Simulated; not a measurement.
**Ionising indium step by step, In to In¹⁶⁺**

Aim: the successive ionisation energies of indium, each ion in the ground configuration that NIST lists, set against the tabulated values. Each value is a difference of total energies (Δ-SCF).

Program: a radial shooting solver on a logarithmic mesh, Libxc functionals. Level of theory: non-relativistic Kohn-Sham, PBE, spin-polarised, spherical densities, point nucleus; open shells are filled with parallel spins first. These are calculated values, not measurements, unless marked.

**1. What is computed**

| Item | Value |
| --- | --- |
| element | indium (Z = 49) |
| charges | 0 to 16 |
| first configuration | [Kr] 4d10 5s2 5p1 |
| last configuration | [Ar] 3d10 4s2 4p3 |

Outer shells as boxes (Hund's rule):

In
```
[Kr] core
4d [↑↓][↑↓][↑↓][↑↓][↑↓]
5s [↑↓]
5p [↑ ][  ][  ]
```

In¹⁶⁺
```
[Ar] core
3d [↑↓][↑↓][↑↓][↑↓][↑↓]
4s [↑↓]
4p [↑ ][↑ ][↑ ]
```

**2. In, [Kr] 4d10 5s2 5p1**

Input:

```text
Z 49
configuration [Kr] 4d10 5s2 5p1
relativity non-relativistic
functional pbe,pbe
spin polarised
nucleus point
```

**3. In⁺, [Kr] 4d10 5s2**

Input:

```text
Z 49
configuration [Kr] 4d10 5s2
relativity non-relativistic
functional pbe,pbe
spin polarised
nucleus point
```

**4. In²⁺, [Kr] 4d10 5s1**

Input:

```text
Z 49
configuration [Kr] 4d10 5s1
relativity non-relativistic
functional pbe,pbe
spin polarised
nucleus point
```

**5. In³⁺, [Kr] 4d10**

Input:

```text
Z 49
configuration [Kr] 4d10
relativity non-relativistic
functional pbe,pbe
spin polarised
nucleus point
```

**6. In⁴⁺, [Kr] 4d9**

Input:

```text
Z 49
configuration [Kr] 4d9
relativity non-relativistic
functional pbe,pbe
spin polarised
nucleus point
```

**7. In⁵⁺, [Kr] 4d8**

Input:

```text
Z 49
configuration [Kr] 4d8 5s0 5p0
relativity non-relativistic
functional pbe,pbe
spin polarised
nucleus point
```

**8. In⁶⁺, [Kr] 4d7**

Input:

```text
Z 49
configuration [Kr] 4d7
relativity non-relativistic
functional pbe,pbe
spin polarised
nucleus point
```

**9. In⁷⁺, [Kr] 4d6**

Input:

```text
Z 49
configuration [Kr] 4d6
relativity non-relativistic
functional pbe,pbe
spin polarised
nucleus point
```

**10. In⁸⁺, [Kr] 4d5**

Input:

```text
Z 49
configuration [Kr] 4d5
relativity non-relativistic
functional pbe,pbe
spin polarised
nucleus point
```

**11. In⁹⁺, [Kr] 4d4**

Input:

```text
Z 49
configuration [Kr] 4d4 5s0 5p0
relativity non-relativistic
functional pbe,pbe
spin polarised
nucleus point
```

**12. In¹⁰⁺, [Kr] 4d3**

Input:

```text
Z 49
configuration [Kr] 4d3
relativity non-relativistic
functional pbe,pbe
spin polarised
nucleus point
```

**13. In¹¹⁺, [Kr] 4d2**

Input:

```text
Z 49
configuration [Kr] 4d2
relativity non-relativistic
functional pbe,pbe
spin polarised
nucleus point
```

**14. In¹²⁺, [Kr] 4d1**

Input:

```text
Z 49
configuration [Kr] 4d1 5s0 5p0
relativity non-relativistic
functional pbe,pbe
spin polarised
nucleus point
```

**15. In¹³⁺, [Kr]**

Input:

```text
Z 49
configuration [Kr]
relativity non-relativistic
functional pbe,pbe
spin polarised
nucleus point
```

**16. In¹⁴⁺, [Ar] 3d10 4s2 4p5**

Input:

```text
Z 49
configuration [Ar] 3d10 4s2 4p5
relativity non-relativistic
functional pbe,pbe
spin polarised
nucleus point
```

**17. In¹⁵⁺, [Ar] 3d10 4s2 4p4**

Input:

```text
Z 49
configuration [Ar] 3d10 4s2 4p4 5s0 4d0
relativity non-relativistic
functional pbe,pbe
spin polarised
nucleus point
```

**18. In¹⁶⁺, [Ar] 3d10 4s2 4p3**

Input:

```text
Z 49
configuration [Ar] 3d10 4s2 4p3
relativity non-relativistic
functional pbe,pbe
spin polarised
nucleus point
```

Q: Predict the outcome of this session. Wanted: for each run, species; configuration; Δ-SCF; −ε(HOMO); NIST; error.

The runs gave:

```
species      configuration  Δ-SCF (eV)  −ε(HOMO) (eV)       NIST (eV)  error (%)
     In  [Kr] 4d10 5s2 5p1       5.589          2.862    5.786 (exp.)       -3.4
    In⁺      [Kr] 4d10 5s2      18.126         14.230   18.870 (exp.)       -3.9
   In²⁺      [Kr] 4d10 5s1      27.388         23.122   28.044 (exp.)       -2.3
   In³⁺          [Kr] 4d10      56.833         48.470    55.45 (exp.)       +2.5
   In⁴⁺           [Kr] 4d9      74.278         65.383  69 (semi-emp.)       +7.2
   In⁵⁺           [Kr] 4d8      92.692         83.335     90 (theory)       +3.0
   In⁶⁺           [Kr] 4d7      111.95         102.19    109 (theory)       +2.7
   In⁷⁺           [Kr] 4d6      131.94         121.83    130 (theory)       +1.4
   In⁸⁺           [Kr] 4d5      158.83         147.96    156 (theory)       +1.8
   In⁹⁺           [Kr] 4d4      181.04         169.82    178 (theory)       +1.7
  In¹⁰⁺           [Kr] 4d3      203.92         192.37    201 (theory)       +1.5
  In¹¹⁺           [Kr] 4d2      227.40         215.56    226 (theory)       +0.6
  In¹²⁺           [Kr] 4d1      251.43         239.33    249 (theory)       +1.0
  In¹³⁺               [Kr]      341.92         328.97    341 (theory)       +0.3
  In¹⁴⁺  [Ar] 3d10 4s2 4p5      367.88         354.89    368 (theory)       -0.0
  In¹⁵⁺  [Ar] 3d10 4s2 4p4      393.79         380.86    396 (theory)       -0.6
```

**Reading.** Reference values: NIST Atomic Spectra Database (exp. measured, semi-emp. semi-empirical, theory a theoretical value adopted there). The steepest step, after dividing by the final charge, comes at In⁺ in [Kr] 4d10 5s2, where the value goes from 5.589 to 18.126 eV. There the highest level belongs to another shell. Against the measured or semi-empirical entries the Δ-SCF values err by -0.0 % on average (signed), at worst +7.2 % (In⁴⁺). Minus the highest eigenvalue gives 51 to 97 % of the Δ-SCF value along the ladder. Relativity is left out here, which matters for elements this heavy. Open shells are spherical and high-spin; term and fine-structure splittings are not resolved.

**Sources of the measured values.**

NIST Atomic Spectra Database reports: ionisation energy of In 5.78636 eV; ionisation energy of In⁺ 18.8704 eV; ionisation energy of In²⁺ 28.0441 eV; ionisation energy of In³⁺ 55.45 ± 0.04 eV.

Run times: 17 timed runs behind this needed 0.14 to 0.2 s of wall time each (median 0.17 s), on one thread (processor not recorded).
